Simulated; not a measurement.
# BeH2: one candidate of a structure search, part 4 of 4

The task: take a trial cell of BeH2 to zero force and stress.

DFT PBE, scalar-relativistic, plane waves, PAW. Earlier steps stand in the parts before.

## 5. Changed: ecutwfc 300 eV, xc_grid 4

input.yaml reads:

```yaml
crystal:
  lattice:
    - [-1.0579955722, 1.0579955722, 4.0001784543]
    - [1.0579955722, -1.0579955722, 4.0001784543]
    - [1.0579955722, 1.0579955722, -4.0001784543]
  atoms:
    - { symbol: Be, position: [0.0, 0.0, 0.0] }
    - { symbol: H, position: [0.6250671223, 0.6250671223, 0.0] }
    - { symbol: H, position: [0.3749328777, 0.3749328777, 0.0] }
basis:
  ecutwfc: "300 eV"
  xc_grid: 4
kpoints:
  mp_grid: { grid: [30, 30, 30] }
hamiltonian:
  xc: pbe
scf:
  occupations: { method: gaussian, width: 0.1 }
output:
  forces: true
  eigenvalues: true
  stress: true
```

Launch:

```sh
$ dft run input.yaml --threads 1 --pin off --max-ram 2048MiB --backend cpu --events-out ev --progress --plain --runs-dir out
```

Output (excerpt; [...] marks lines left out):

```text
Warning: basis.ecutwfc = 300 eV is below the records' recommended 420 eV, and the density's cutoff is lower with it unless basis.ecutrho_ratio is high enough to keep the records' density cutoff: compare with a run at a higher cutoff
Warning: RAYON_NUM_THREADS=1 ignored (pool sized by the plan → 1); use --threads N
[...]
Pseudopotentials: kind: paw
Pseudopotential: Be, paw, valence charge 2, recommended cutoff 420 eV (normal), Be.paw
Pseudopotential: H, paw, valence charge 1, recommended cutoff 420 eV (normal), H.paw
Functional definition: PBE
[...]
Entropy (-TS):   -0.002919 eV (-0.973 meV/atom)
Fermi energy:    4.349271 eV
[...]
--- Forces (eV/Å), atoms counted from 1 ---
  atom   1  Be     0.00000000    -0.00000000     0.00000000
  atom   2  H     -0.00000000    -0.00000000     0.01484609
  atom   3  H      0.00000000     0.00000000    -0.01484609
[...]
--- Stress (GPa, compression-positive) ---
        0.212859       0.000000       0.000000
        0.000000       0.212859      -0.000000
        0.000000      -0.000000       0.236258
  P = ⅓ Tr σ = 0.2207 GPa (2.207 kbar)
--- Band table (eV; the first three rows and the last of 1992) ---
  k-point 0: bands = ["-8.3637", "-2.4870", "5.5584", "18.3432", "18.3432", "19.7918"]
[...]
```

Run time: 4.6 s. Hardware: 1 thread of AMD EPYC 9R45 (Zen 5), shared host; peak memory 0.55 GiB.

```
    run     ending   energy change  pressure (GPa)  gap (eV)  force (eV/Å)  cycles   time
 step 4  converged               0             0.0      0.00          0.00       -   79 s
variant  converged  +16.0 meV/atom             0.2      0.00          0.01       6  4.6 s
```

Changing the cutoff and numerical grids moves the energy by +16.0 meV/atom. The log warns that the cutoff is under what these potentials recommend, so the shift holds truncation error. The variant is not converged in its settings.

## 6. Summary of results

The summary covers parts 1 to 4. Changes of volume or cell count from the first structure of part 1.

| quantity | value |
| --- | --- |
| symmetry at the end (tolerance 0.05 Å) | space group I4/mmm (No. 139) |
| conventional cell | a = 2.116 Å, b = 2.116 Å, c = 8.000 Å, α = 90.00°, β = 90.00°, γ = 90.00° |
| volume | 5.97 Å³/atom |
| energy over the elements (uncorrected; H, N, O, F and Cl as molecules) | +0.66 eV/atom |
| gap on the mesh | none (metal) |

In words: The space group I4/mmm (No. 139) is kept, and the volume per atom shrinks by 5.7 % from the first guess. With a positive formation energy it can't be a ground state. No finished test with a distortion of lower symmetry is shown, so the end may be a saddle point.
